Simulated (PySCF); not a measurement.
# SnSe (SMILES [Se][Sn]): levels of theory compared

Wanted: a comparison of 5 runs (B2PLYP/STO-3G, B3LYP/STO-3G, MP2/STO-3G, QCISD(T)/STO-3G, CISD/STO-3G) of SnSe. The job is set up through a Python script.

Program for the calculation: PySCF 2.14.0.

2 further runs of the same task are left out: 2 set aside as unsound or not needed.

### 1 The structure to begin with

SnSe has 2 atoms, charge 0, and is taken as a singlet. SMILES: `[Se][Sn]`. The shape comes from GFN2-xTB, which is rough for such elements, and wasn't checked as a minimum.

Bond lengths: Se1–Sn2 2.338 Å.

### 2 The energy at B2PLYP/STO-3G (run 1)

calc.py reads:

```python
from pyscf import gto, dft, mp

mol = gto.M(
    atom='Se 0.000000 0.000000 0.000000; Sn 0.000000 0.000000 2.338340',
    verbose=4,
    max_memory=1860,
    basis='sto-3g',
)

ks = dft.RKS(mol, xc='0.53*HF + 0.47*B88, 0.73*LYP')
ks.grids.level = 5
ks.conv_tol = 1e-10
ks.kernel()
if not ks.converged:
    ks = ks.newton().run(ks.mo_coeff, ks.mo_occ)

pt = mp.MP2(ks, frozen=27).run()
etot = ks.e_tot + 0.27 * pt.e_corr
print('PT2 part  %.8f' % (0.27 * pt.e_corr))
print('Final energy', etot)
```

On the command line:

```bash
$ OMP_NUM_THREADS=1 python calc.py
```

The log of the run:

```text
PySCF version 2.14.0

[INPUT] num. atoms = 2
[INPUT] num. electrons = 84
[INPUT] charge = 0
[INPUT] spin (= nelec alpha-beta = 2S) = 0
[INPUT] symmetry False subgroup None
[INPUT] Mole.unit = angstrom
[INPUT] Symbol           X                Y                Z      unit          X                Y                Z       unit  Magmom
[INPUT]  1 Se     0.000000000000   0.000000000000   0.000000000000 AA    0.000000000000   0.000000000000   0.000000000000 Bohr   0.0
[INPUT]  2 Sn     0.000000000000   0.000000000000   2.338340000000 AA    0.000000000000   0.000000000000   4.418822186115 Bohr   0.0

nuclear repulsion = 384.717901829503
number of shells = 19
number of NR pGTOs = 135
number of NR cGTOs = 45
basis = sto-3g
ecp = {}

******** <class 'pyscf.dft.rks.RKS'> ********
method = RKS
initial guess = minao
damping factor = 0
level_shift factor = 0
DIIS = <class 'pyscf.scf.diis.CDIIS'>
diis_start_cycle = 1
diis_space = 8
diis_damp = 0
SCF conv_tol = 1e-10
SCF conv_tol_grad = None
SCF max_cycles = 50
direct_scf = True
direct_scf_tol = 1e-13
XC library pyscf.dft.libxc version 7.0.0
    S. Lehtola, C. Steigemann, M. J.T. Oliveira, and M. A.L. Marques.,  SoftwareX 7, 1–5 (2018)
XC functionals = 0.53*HF + 0.47*B88, 0.73*LYP
    A. D. Becke.,  Phys. Rev. A 38, 3098 (1988)
    C. Lee, W. Yang, and R. G. Parr.,  Phys. Rev. B 37, 785 (1988)
    B. Miehlich, A. Savin, H. Stoll, and H. Preuss.,  Chem. Phys. Lett. 157, 200 (1989)
radial grids:
    Treutler-Ahlrichs [JCP 102, 346 (1995); DOI:10.1063/1.469408] (M4) radial grids

becke partition: Becke, JCP 88, 2547 (1988); DOI:10.1063/1.454033
pruning grids: <function nwchem_prune>
grids dens level: 5
symmetrized grids: False
atomic radii adjust function: <function treutler_atomic_radii_adjust>
small_rho_cutoff = 0
Set gradient conv threshold to 1e-05
Initial guess from minao.
tot grids = 91744
init E= -8319.48188887945
  HOMO = -0.663921329712021  LUMO = -0.468069496111899  gap/eV = 5.32940
cycle= 1 E= -8339.28220804624  delta_E= -19.8  |g|= 0.44  |ddm|= 2.12
  HOMO = -0.104209514229832  LUMO = 0.0865093406339012  gap/eV = 5.18972
cycle= 2 E= -8338.66424084686  delta_E= 0.618  |g|= 1.21  |ddm|= 3.12
  HOMO = -0.149838152252657  LUMO = 0.0773603152962189  gap/eV = 6.18239
cycle= 3 E= -8339.4049026541  delta_E= -0.741  |g|= 0.0277  |ddm|= 2.16
  HOMO = -0.169554427460347  LUMO = 0.0836852677068156  gap/eV = 6.89100
cycle= 4 E= -8339.40536211123  delta_E= -0.000459  |g|= 0.00243  |ddm|= 0.0732
  HOMO = -0.16968638032807  LUMO = 0.0824436592332846  gap/eV = 6.86081
cycle= 5 E= -8339.405365813  delta_E= -3.7e-06  |g|= 0.000442  |ddm|= 0.00691
  HOMO = -0.169682359671872  LUMO = 0.0825574380460203  gap/eV = 6.86379
cycle= 6 E= -8339.40536596562  delta_E= -1.53e-07  |g|= 0.000121  |ddm|= 0.00167
  HOMO = -0.169677370545484  LUMO = 0.0825443177821025  gap/eV = 6.86330
cycle= 7 E= -8339.40536597497  delta_E= -9.35e-09  |g|= 7.83e-06  |ddm|= 0.000409
  HOMO = -0.169677183658314  LUMO = 0.0825437001937658  gap/eV = 6.86328
cycle= 8 E= -8339.405365975  delta_E= -2.73e-11  |g|= 1.76e-07  |ddm|= 1.99e-05
  HOMO = -0.169677196999764  LUMO = 0.0825437819584602  gap/eV = 6.86328
Extra cycle  E= -8339.40536597501  delta_E= -7.28e-12  |g|= 1.33e-07  |ddm|= 6.95e-07
converged SCF energy = -8339.40536597501

******** <class 'pyscf.mp.mp2.RMP2'> ********
nocc = 15, nmo = 18
frozen orbitals 27
E(RMP2) = -8339.51307871099  E_corr = -0.107712735984806
E(SCS-RMP2) = -8339.51199949278  E_corr = -0.106633517771706
E_corr(same-spin) = -0.0261020370116081
E_corr(oppo-spin) = -0.0816106989731975
PT2 part  -0.02908244
Final energy -8339.434448413724
```

Run time: 2.2 s. Hardware: 1 thread of Arm Neoverse V1, shared host; peak memory 0.24 GiB.

### 3 The energy at B3LYP/STO-3G (run 2)

calc.py reads:

```python
# SnSe
from pyscf import gto, dft

mol = gto.M(
    atom='Se 0.000000 0.000000 0.000000; Sn 0.000000 0.000000 2.338340',
    basis='sto-3g',
    verbose=3,
    max_memory=1860,
)

mf = dft.RKS(mol, xc='b3lyp')
mf.conv_tol = 1e-10
mf.grids.level = 5
mf.kernel()
if not mf.converged:
    mf = mf.newton().run(mf.mo_coeff, mf.mo_occ)

energy = mf.e_tot
print('E(%s) = %.9f' % ('B3LYP', energy))
```

On the command line:

```bash
$ OMP_NUM_THREADS=1 python calc.py
```

The log of the run:

```text
converged SCF energy = -8340.19928685202
E(B3LYP) = -8340.199286852
```

Run time: 2.4 s. Hardware: 1 thread of Arm Neoverse V1, shared host; peak memory 0.24 GiB.

Run 3 isn't shown in full; the table further down has it.

### 4 A single-point energy at QCISD(T)/STO-3G (run 4)

input.py reads:

```python
# SnSe
from pyscf import gto, scf, cc

molecule = gto.M(
    atom='Se 0.000000 0.000000 0.000000; Sn 0.000000 0.000000 2.338340',
    max_memory=1860,
    spin=0,
    verbose=4,
    basis='sto-3g',
)

mf = scf.RHF(molecule)
mf.conv_tol = 1e-10
mf.kernel()
if not mf.converged:
    mf = mf.newton().run(mf.mo_coeff, mf.mo_occ)

mycc = cc.QCISD(mf, frozen=27)
mycc.kernel()
e_t = mycc.qcisd_t()
e_tot = mycc.e_tot + e_t
print(f'total energy: {e_tot:.8f} hartree')
```

On the command line:

```bash
$ OMP_NUM_THREADS=1 python input.py
```

The log of the run:

```text
PySCF version 2.14.0

[INPUT] num. atoms = 2
[INPUT] num. electrons = 84
[INPUT] charge = 0
[INPUT] spin (= nelec alpha-beta = 2S) = 0
[INPUT] symmetry False subgroup None
[INPUT] Mole.unit = angstrom
[INPUT] Symbol           X                Y                Z      unit          X                Y                Z       unit  Magmom
[INPUT]  1 Se     0.000000000000   0.000000000000   0.000000000000 AA    0.000000000000   0.000000000000   0.000000000000 Bohr   0.0
[INPUT]  2 Sn     0.000000000000   0.000000000000   2.338340000000 AA    0.000000000000   0.000000000000   4.418822186115 Bohr   0.0

nuclear repulsion = 384.717901829503
number of shells = 19
number of NR pGTOs = 135
number of NR cGTOs = 45
basis = sto-3g
ecp = {}

******** <class 'pyscf.scf.hf.RHF'> ********
method = RHF
initial guess = minao
damping factor = 0
level_shift factor = 0
DIIS = <class 'pyscf.scf.diis.CDIIS'>
diis_start_cycle = 1
diis_space = 8
diis_damp = 0
SCF conv_tol = 1e-10
SCF conv_tol_grad = None
SCF max_cycles = 50
direct_scf = True
direct_scf_tol = 1e-13
Set gradient conv threshold to 1e-05
[... 1 set-up line as earlier in the session ...]
init E= -8316.37881288393
  HOMO = -0.655049752051758  LUMO = -0.410465625154172  gap/eV = 6.65547
cycle= 1 E= -8336.76260920208  delta_E= -20.4  |g|= 0.415  |ddm|= 2.11
  HOMO = -0.126061645482845  LUMO = 0.130185822197684  gap/eV = 6.97285
cycle= 2 E= -8336.76583787497  delta_E= -0.00323  |g|= 0.448  |ddm|= 1.88
  HOMO = -0.201462712133753  LUMO = 0.155042861016484  gap/eV = 9.70101
cycle= 3 E= -8336.86840539025  delta_E= -0.103  |g|= 0.0315  |ddm|= 0.943
  HOMO = -0.212212490341385  LUMO = 0.158616249521881  gap/eV = 10.09076
cycle= 4 E= -8336.86905553362  delta_E= -0.00065  |g|= 0.00585  |ddm|= 0.0945
  HOMO = -0.211917001825203  LUMO = 0.157489176621635  gap/eV = 10.05205
cycle= 5 E= -8336.86909163846  delta_E= -3.61e-05  |g|= 0.00191  |ddm|= 0.0252
  HOMO = -0.21202680111998  LUMO = 0.157596143974632  gap/eV = 10.05795
cycle= 6 E= -8336.8690970987  delta_E= -5.46e-06  |g|= 0.000502  |ddm|= 0.0114
  HOMO = -0.211882289436833  LUMO = 0.157516341886238  gap/eV = 10.05185
cycle= 7 E= -8336.8690973776  delta_E= -2.79e-07  |g|= 2.79e-05  |ddm|= 0.00305
  HOMO = -0.21189680291535  LUMO = 0.157525108353446  gap/eV = 10.05248
cycle= 8 E= -8336.86909737811  delta_E= -5.13e-10  |g|= 5.72e-06  |ddm|= 0.000113
  HOMO = -0.211893147057638  LUMO = 0.157522478729596  gap/eV = 10.05231
cycle= 9 E= -8336.86909737815  delta_E= -4e-11  |g|= 1.07e-06  |ddm|= 3.8e-05
  HOMO = -0.211893877359964  LUMO = 0.15752299520317  gap/eV = 10.05235
Extra cycle  E= -8336.86909737816  delta_E= -7.28e-12  |g|= 4.86e-07  |ddm|= 3.55e-06
converged SCF energy = -8336.86909737816

******** <class 'pyscf.cc.qcisd.QCISD'> ********
QCISD nocc = 15, nmo = 18
frozen orbitals 27
max_cycle = 50
direct = 0
conv_tol = 1e-07
conv_tol_normt = 1e-05
diis_space = 6
diis_start_cycle = 0
diis_start_energy_diff = 1e+09
Init t2, MP2 energy = -8336.93754753068  E_corr(MP2) -0.0684501525252747
Init E_corr(QCISD) = -0.0684501525255736
cycle = 1  E_corr(QCISD) = -0.0657579046756123  dE = 0.00269224785  norm(t1,t2) = 0.117762
cycle = 2  E_corr(QCISD) = -0.0777747551831452  dE = -0.0120168505  norm(t1,t2) = 0.0479154
cycle = 3  E_corr(QCISD) = -0.0765140387675269  dE = 0.00126071642  norm(t1,t2) = 0.0329107
cycle = 4  E_corr(QCISD) = -0.0797744187482322  dE = -0.00326037998  norm(t1,t2) = 0.0144404
cycle = 5  E_corr(QCISD) = -0.0797260158919244  dE = 4.84028563e-05  norm(t1,t2) = 0.00229247
cycle = 6  E_corr(QCISD) = -0.0797652017066089  dE = -3.91858147e-05  norm(t1,t2) = 0.000363972
cycle = 7  E_corr(QCISD) = -0.0797544669262431  dE = 1.07347804e-05  norm(t1,t2) = 9.82462e-05
cycle = 8  E_corr(QCISD) = -0.0797498125488791  dE = 4.65437736e-06  norm(t1,t2) = 3.3645e-05
cycle = 9  E_corr(QCISD) = -0.0797499560883673  dE = -1.43539488e-07  norm(t1,t2) = 9.28752e-06
cycle = 10  E_corr(QCISD) = -0.0797500400353466  dE = -8.39469793e-08  norm(t1,t2) = 2.71252e-06
QCISD converged
E(QCISD) = -8336.948847418194  E_corr = -0.07975004003534661
QCISD(T) correction = -0.00495313548120959
total energy: -8336.95380055 hartree
```

It took 0.96 s on 1 thread of Arm Neoverse V1, shared host; peak memory 0.11 GiB.

### 5 A single-point energy at CISD/STO-3G (run 5)

job.py reads:

```python
from pyscf import gto, ci

molecule = gto.M(
    atom='''
Se   0.000000   0.000000   0.000000
Sn   0.000000   0.000000   2.338340
''',
    max_memory=1860,
    spin=0,
    basis='sto-3g',
    verbose=3,
    charge=0,
)

mf = molecule.RHF()
mf.conv_tol = 1e-10
mf.kernel()
if not mf.converged:
    mf = mf.newton().run(mf.mo_coeff, mf.mo_occ)

cisd = ci.CISD(mf, frozen=27)
cisd.kernel()
e_tot = cisd.e_tot
print(f'total energy: {e_tot:.8f} hartree')
```

On the command line:

```bash
$ OMP_NUM_THREADS=1 python job.py
```

The log of the run:

```text
converged SCF energy = -8336.86909737816
E(RCISD) = -8336.941079228527  E_corr = -0.07198185036728955
total energy: -8336.94107923 hartree
```

Run time: 1 s. Hardware: 1 thread of Arm Neoverse V1, shared host; peak memory 0.12 GiB.

### 6 Overview of the runs

```tsv
run	level	frozen core orbitals	integration grid	energy (Eh)	dipole moment (D) of the reference	HOMO energy (eV)	LUMO energy (eV)	wall time
1	B2PLYP/STO-3G	27	5	-8339.434448	2.85	-4.62	2.25	2.2 s
2	B3LYP/STO-3G	–	5	-8340.199287	2.33	-3.73	0.87	2.4 s
3	MP2/STO-3G	27	–	-8336.937548	3.64	-5.77	4.29	0.94 s
4	QCISD(T)/STO-3G	27	–	-8336.953801	3.64	-5.77	4.29	0.96 s
5	CISD/STO-3G	27	–	-8336.941079	3.64	-5.77	4.29	1 s
```

### 7 Results

| quantity | value |
| --- | --- |
| run 5: total energy | -8336.94108 Eh |
| run 5: dipole moment (Hartree–Fock density) | 3.64 D |
| run 5: HOMO energy (Hartree–Fock orbitals) | -5.77 eV |
| run 5: LUMO energy (Hartree–Fock orbitals) | 4.29 eV |
| run 5: HOMO–LUMO gap (Hartree–Fock orbitals) | 10.05 eV |
| run 5: correlation energy (27 core orbitals frozen) | -72.0 mEh |

**Reading.** Totals of different functionals can't be ranked against each other. In runs 1, 2, 3, 4, 5 the basis is minimal, so the values are rough. In runs 1, 2, 3, 4, 5 relativity is left out where basis or elements ask for it. All runs together took 7.5 s, the longest 2.4 s.
